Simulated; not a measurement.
# ZnPt: energies, forces and stress near the listed structure, part 2 of 2

A set of self-consistent runs on ZnPt under moves of single atoms, further strains and shifts, distortions that keep the symmetry, other functionals, to map its energy surface near the listed cell.

DFT PBEsol, scalar-relativistic, plane waves, PAW.

## (5) A change within the space group

What differs from the listed cell: strain xx, yy, zz, yz, xz, xy = -2.3, -2.3, +3.7, +0.0, +0.0, +0.0 %.

Input file input.yaml:

```yaml
crystal:
  lattice:
    - [2.79890128, 0.0, 0.0]
    - [0.0, 2.79890128, 0.0]
    - [0.0, 0.0, 3.6408177]
  atoms:
    - { symbol: Zn, position: [0.5, 0.5, 0.5] }
    - { symbol: Pt, position: [0.0, 0.0, 0.0] }
basis:
  ecutwfc: 420
kpoints:
  mp_grid: { grid: [14, 14, 12] }
hamiltonian:
  xc: pbesol
scf:
  occupations: { method: gaussian, width: 0.1 }
output:
  forces: true
  stress: true
  eigenvalues: true
  populations: true
```

Launch:

```
$ dft run input.yaml --threads 1 --pin off --max-ram 1331MiB --backend cpu --events-out ev --progress --plain --runs-dir out
```

Output (excerpt; [...] marks lines left out):

```text
Warning: RAYON_NUM_THREADS=1 ignored (pool sized by the plan → 1); use --threads N
[...]
Pseudopotentials: kind: paw
Pseudopotential: Zn, paw, valence charge 12, recommended cutoff 420 eV (normal), Zn.paw
Pseudopotential: Pt, paw, valence charge 18, recommended cutoff 420 eV (normal), Pt.paw
Functional definition: PBEsol
[...]
Crystal: 2 atoms, lattice volume = 28.522 Å³
Basis set: ecut = 420 eV, 545 PW (Γ), exchange–correlation on 40×40×50 points (8 copies of the dense FFT grid, shifted against one another)
Bands: 19, of which v1, the nominal top of the filled ones, is band 15 counted from 1 (14 counted from 0)
Symmetry: 16 space group operations
Space group: P4/mmm (ITA 123), of the structure as read, at distance tolerance 3.1e-5 Å
k-points: 252 of 2352
[...]
SCF iter   1: F=—  HF=-15665.847833 eV  |F-HF|=—  |Δ(HF+E_count)|=         —  Δρ=9.24e-3  dr2=2.44e-2  ethr=1.77e-3  ⟨swp⟩=5.0  Hψ=20367  notcnv=0
[...]
SCF converged after 6 iterations
Free energy (F): -15665.842472 eV
[...]
E sigma→0 (E₀):  -15665.841002 eV
Entropy (-TS):   -0.002941 eV (-1.470 meV/atom)
Fermi energy:    17.905203 eV
[...]
--- Forces (eV/Å), atoms counted from 1 ---
  atom   1  Zn     0.00000000    -0.00000000     0.00000000
  atom   2  Pt    -0.00000000    -0.00000000     0.00000000
[...]
--- Stress (GPa, compression-positive) ---
       -1.908038       0.000000       0.000000
        0.000000      -1.908038       0.000000
        0.000000       0.000000      -7.000361
  P = ⅓ Tr σ = -3.6055 GPa (-36.055 kbar)
--- Band table (eV; the first three rows and the last of 252) ---
  k-point 0: bands = ["-80.3167", "-34.5232", "-34.4061", "-34.4061", "7.4829", "10.2068", "10.2794", "11.0783", "11.0783", "11.3382", "13.1404", "13.8251", "16.5272", "16.5272", "17.2695", "19.5078", "25.9099", "27.0573", "27.0573"]
[...]
--- Löwdin populations: 2 sites ---
  site symbol       q [e]
     0     Zn     11.0804
     1     Pt     18.4274
  spilling = 0.016404 (of n_electrons = 30.000000)
```

Run time: 18 s. Hardware: 1 thread of an x86-64 CPU, shared host; peak memory 0.41 GiB.

Per atom:

| atom | Löwdin electrons |
| --- | --- |
| Zn1 | 11.08 |
| Pt2 | 18.43 |

The Löwdin counts miss 0.49 of the 30 electrons, which the atomic orbitals do not span, so they are no charges.

## (6) One atom moved

The change: atom 2 (Pt) moved by 0.15 Å.

Input file input.yaml:

```yaml
crystal:
  lattice:
    - [2.864, 0.0, 0.0]
    - [0.0, 2.864, 0.0]
    - [0.0, 0.0, 3.51]
  atoms:
    - { symbol: Zn, position: [0.5, 0.5, 0.5] }
    - { symbol: Pt, position: [-0.0479329609, -0.0096438547, -0.0153190883] }
basis:
  ecutwfc: 420
kpoints:
  mp_grid: { grid: [12, 12, 10] }
hamiltonian:
  xc: pbesol
scf:
  occupations: { method: gaussian, width: 0.1 }
output:
  forces: true
  stress: true
  eigenvalues: true
```

Launch:

```
$ dft run input.yaml --threads 1 --pin off --max-ram 1331MiB --backend cpu --events-out ev --progress --plain --runs-dir out
```

Output (excerpt; [...] marks lines left out):

```text
Warning: RAYON_NUM_THREADS=1 ignored (pool sized by the plan → 1); use --threads N
[...]
Pseudopotentials: kind: paw
Pseudopotential: Zn, paw, valence charge 12, recommended cutoff 420 eV (normal), Zn.paw
Pseudopotential: Pt, paw, valence charge 18, recommended cutoff 420 eV (normal), Pt.paw
Functional definition: PBEsol
[...]
Crystal: 2 atoms, lattice volume = 28.791 Å³
Basis set: ecut = 420 eV, 559 PW (Γ), exchange–correlation on 40×40×48 points (8 copies of the dense FFT grid, shifted against one another)
Bands: 19, of which v1, the nominal top of the filled ones, is band 15 counted from 1 (14 counted from 0)
Symmetry: 1 space group operations
Space group: P1 (ITA 1), of the structure as read, at distance tolerance 3.1e-5 Å
k-points: 724 of 1440 (time reversal used)
[...]
SCF iter   1: F=—  HF=-15665.806780 eV  |F-HF|=—  |Δ(HF+E_count)|=         —  Δρ=8.72e-3  dr2=2.27e-2  ethr=1.77e-3  ⟨swp⟩=4.9  Hψ=58803  notcnv=0
[...]
SCF iter   6: F=-15665.801700 eV  HF=-15665.801700 eV  |F-HF|=5.41e-8  |Δ(HF+E_count)|=   1.72e-7  Δρ=1.63e-5  dr2=8.03e-8  ethr=3.33e-10  ⟨swp⟩=5.3  Hψ=61354  notcnv=0
[...]
SCF converged after 6 iterations
Free energy (F): -15665.801700 eV
[...]
E sigma→0 (E₀):  -15665.800623 eV
Entropy (-TS):   -0.002153 eV (-1.077 meV/atom)
Fermi energy:    17.772141 eV
[...]
--- Forces (eV/Å), atoms counted from 1 ---
  atom   1  Zn    -0.54495305    -0.11857729    -0.37228712
  atom   2  Pt     0.54493339     0.11857220     0.37261961
[...]
--- Stress (GPa, compression-positive) ---
       -5.273469       0.325226       1.072295
        0.325226      -4.528641       0.231510
        1.072295       0.231510      -3.671693
  P = ⅓ Tr σ = -4.4913 GPa (-44.913 kbar)
--- Band table (eV; the first three rows and the last of 724) ---
  k-point 0: bands = ["-80.5266", "-34.7230", "-34.6483", "-34.6429", "7.3491", "10.0573", "10.1266", "10.8538", "10.8837", "11.1045", "13.1491", "13.7750", "16.2200", "16.2519", "16.8129", "20.2007", "26.0857", "26.1313", "26.6964"]
[...]
```

Run time: 58 s. Hardware: 1 thread of an x86-64 CPU, shared host; peak memory 0.69 GiB.

## (7) A distortion of lower symmetry

Against the listed cell: strain xx, yy, zz, yz, xz, xy = +6.3, +6.3, +0.3, +3.1, +3.1, +1.0 %.

Input file input.yaml:

```yaml
crystal:
  lattice:
    - [3.04554896, 0.02798128, 0.08918496]
    - [0.02798128, 3.04554896, 0.08918496]
    - [0.1093014, 0.1093014, 3.5218989]
  atoms:
    - { symbol: Zn, position: [0.5, 0.5, 0.5] }
    - { symbol: Pt, position: [0.0, 0.0, 0.0] }
basis:
  ecutwfc: 420
kpoints:
  mp_grid: { grid: [12, 12, 10] }
hamiltonian:
  xc: pbesol
scf:
  occupations: { method: gaussian, width: 0.1 }
output:
  forces: true
  stress: true
  eigenvalues: true
  populations: true
```

Launch:

```
$ dft run input.yaml --threads 1 --pin off --max-ram 1331MiB --backend cpu --events-out ev --progress --plain --runs-dir out
```

Output (excerpt; [...] marks lines left out):

```text
Warning: RAYON_NUM_THREADS=1 ignored (pool sized by the plan → 1); use --threads N
[...]
Pseudopotentials: kind: paw
Pseudopotential: Zn, paw, valence charge 12, recommended cutoff 420 eV (normal), Zn.paw
Pseudopotential: Pt, paw, valence charge 18, recommended cutoff 420 eV (normal), Pt.paw
Functional definition: PBEsol
[...]
Crystal: 2 atoms, lattice volume = 32.605 Å³
Basis set: ecut = 420 eV, 619 PW (Γ), exchange–correlation on 48×48×48 points (8 copies of the dense FFT grid, shifted against one another)
Bands: 19, of which v1, the nominal top of the filled ones, is band 15 counted from 1 (14 counted from 0)
Symmetry: 4 space group operations
Space group: C2/m (ITA 12), of the structure as read, at distance tolerance 3.2e-5 Å
k-points: 398 of 1440
[...]
SCF iter   1: F=—  HF=-15665.460330 eV  |F-HF|=—  |Δ(HF+E_count)|=         —  Δρ=9.88e-3  dr2=3.25e-2  ethr=1.77e-3  ⟨swp⟩=5.0  Hψ=32322  notcnv=0
[...]
SCF converged after 7 iterations
Free energy (F): -15665.453029 eV
[...]
E sigma→0 (E₀):  -15665.451655 eV
Entropy (-TS):   -0.002747 eV (-1.373 meV/atom)
Fermi energy:    15.056302 eV
[...]
--- Forces (eV/Å), atoms counted from 1 ---
  atom   1  Zn     0.00000000     0.00000000     0.00000000
  atom   2  Pt     0.00000000     0.00000000    -0.00000000
[...]
--- Stress (GPa, compression-positive) ---
      -21.918149       0.107330      -2.292456
        0.107330     -21.918149      -2.292456
       -2.292456      -2.292456     -17.388048
  P = ⅓ Tr σ = -20.4081 GPa (-204.081 kbar)
--- Band table (eV; the first three rows and the last of 398) ---
  k-point 0: bands = ["-82.9615", "-37.1436", "-37.1152", "-37.0876", "5.7093", "7.8921", "7.9093", "8.3837", "8.3918", "8.5685", "11.2155", "11.6189", "13.5880", "13.5907", "13.9520", "18.3664", "22.2700", "22.3541", "23.5097"]
[...]
--- Löwdin populations: 2 sites ---
  site symbol       q [e]
     0     Zn     11.0835
     1     Pt     18.4502
  spilling = 0.015543 (of n_electrons = 30.000000)
```

Wall time 31 s (1 thread of an x86-64 CPU, shared host); peak memory 0.49 GiB.

Per atom:

| atom | Löwdin electrons |
| --- | --- |
| Zn1 | 11.08 |
| Pt2 | 18.45 |

The Löwdin counts miss 0.47 of the 30 electrons, which the atomic orbitals do not span, so they are no charges.

## (8) Functional and cell changed: LDA

The change: strain xx, yy, zz, yz, xz, xy = +2.4, +2.4, +2.4, +0.0, +0.0, +0.0 %.

Input file input.yaml:

```yaml
crystal:
  lattice:
    - [2.93282192, 0.0, 0.0]
    - [0.0, 2.93282192, 0.0]
    - [0.0, 0.0, 3.5943453]
  atoms:
    - { symbol: Zn, position: [0.5, 0.5, 0.5] }
    - { symbol: Pt, position: [0.0, 0.0, 0.0] }
basis:
  ecutwfc: 420
kpoints:
  mp_grid: { grid: [14, 14, 12] }
hamiltonian:
  xc: lda
scf:
  occupations: { method: gaussian, width: 0.1 }
output:
  forces: true
  stress: true
  eigenvalues: true
  populations: true
```

Launch:

```
$ dft run input.yaml --threads 1 --pin off --max-ram 1331MiB --backend cpu --events-out ev --progress --plain --runs-dir out
```

Output (excerpt; [...] marks lines left out):

```text
Warning: RAYON_NUM_THREADS=1 ignored (pool sized by the plan → 1); use --threads N
[...]
Pseudopotentials: kind: paw
Pseudopotential: Zn, paw, valence charge 12, recommended cutoff 420 eV (normal), Zn.paw
Pseudopotential: Pt, paw, valence charge 18, recommended cutoff 420 eV (normal), Pt.paw
Functional definition: SPW92
[...]
Crystal: 2 atoms, lattice volume = 30.917 Å³
Basis set: ecut = 420 eV, 601 PW (Γ)
Bands: 19, of which v1, the nominal top of the filled ones, is band 15 counted from 1 (14 counted from 0)
Symmetry: 16 space group operations
Space group: P4/mmm (ITA 123), of the structure as read, at distance tolerance 3.1e-5 Å
k-points: 252 of 2352
[...]
SCF iter   1: F=—  HF=-15492.141606 eV  |F-HF|=—  |Δ(HF+E_count)|=         —  Δρ=9.64e-3  dr2=2.83e-2  ethr=1.77e-3  ⟨swp⟩=5.0  Hψ=20658  notcnv=0
[...]
SCF iter   6: F=-15492.135131 eV  HF=-15492.135131 eV  |F-HF|=5.29e-9  |Δ(HF+E_count)|=   2.13e-9  Δρ=8.19e-6  dr2=1.01e-8  ethr=3.33e-10  ⟨swp⟩=5.4  Hψ=21119  notcnv=0
[...]
SCF converged after 6 iterations
Free energy (F): -15492.135131 eV
[...]
E sigma→0 (E₀):  -15492.133989 eV
Entropy (-TS):   -0.002284 eV (-1.142 meV/atom)
Fermi energy:    15.921098 eV
[...]
--- Forces (eV/Å), atoms counted from 1 ---
  atom   1  Zn     0.00000000     0.00000000     0.00000000
  atom   2  Pt    -0.00000000    -0.00000000     0.00000000
[...]
--- Stress (GPa, compression-positive) ---
      -20.797827       0.000000       0.000000
        0.000000     -20.797827       0.000000
        0.000000       0.000000     -19.811623
  P = ⅓ Tr σ = -20.4691 GPa (-204.691 kbar)
--- Band table (eV; the first three rows and the last of 252) ---
  k-point 0: bands = ["-82.2432", "-36.3528", "-36.3009", "-36.3009", "6.1708", "8.5153", "8.5181", "9.1249", "9.1249", "9.3043", "11.7104", "12.2338", "14.5055", "14.5055", "15.0376", "18.3721", "23.9370", "23.9671", "23.9671"]
[...]
--- Löwdin populations: 2 sites ---
  site symbol       q [e]
     0     Zn     11.0897
     1     Pt     18.4389
  spilling = 0.015714 (of n_electrons = 30.000000)
```

Wall time 19 s (1 thread of an x86-64 CPU, shared host); peak memory 0.41 GiB.

Site by site:

| atom | Löwdin electrons |
| --- | --- |
| Zn1 | 11.09 |
| Pt2 | 18.44 |

The Löwdin counts miss 0.47 of the 30 electrons, which the atomic orbitals do not span, so they are no charges.

## (9) All points side by side

What follows sums up all 2 parts.

| step | case | energy (meV/atom) | pressure (GPa) | largest force (eV/Å) | gap on the mesh (eV) |
| --- | --- | --- | --- | --- | --- |
| 2 | a distortion that keeps the symmetry | +0.0 | -20.3 | 0.00 | 0.00 |
| 3 | a distortion of lower symmetry | +63.1* | -21.2 | 0.00 | 0.00 |
| 5 | a change within the space group | -149.6 | -3.6 | 0.00 | 0.00 |
| 6 | one atom moved | -129.4* | -4.5 | 0.67 | 0.00 |
| 7 | a distortion of lower symmetry | +45.0* | -20.4 | 0.00 | 0.00 |
| 8 | functional and cell changed: LDA | n/a | -20.5 | 0.00 | 0.00 |

Energies are counted from step 2, with the smearing taken to zero; a star marks another k mesh, which can shift energies by itself, so starred rows don't rank against the others. Other atoms or functionals have another zero of energy (n/a). A gap of 0.00 means none on the mesh at this level.

What this shows: Among the distorted cells of the listed formula and level the largest force, 0.67 eV/Å, comes in step 6, shared by 2 atoms. The pressure is -3.6 GPa in the smallest cell and -21.2 GPa in the largest; between them shape and moved atoms count too. The distorted cells of the listed formula and level show no gap on the mesh. The runs treat Pt without spin-orbit coupling.
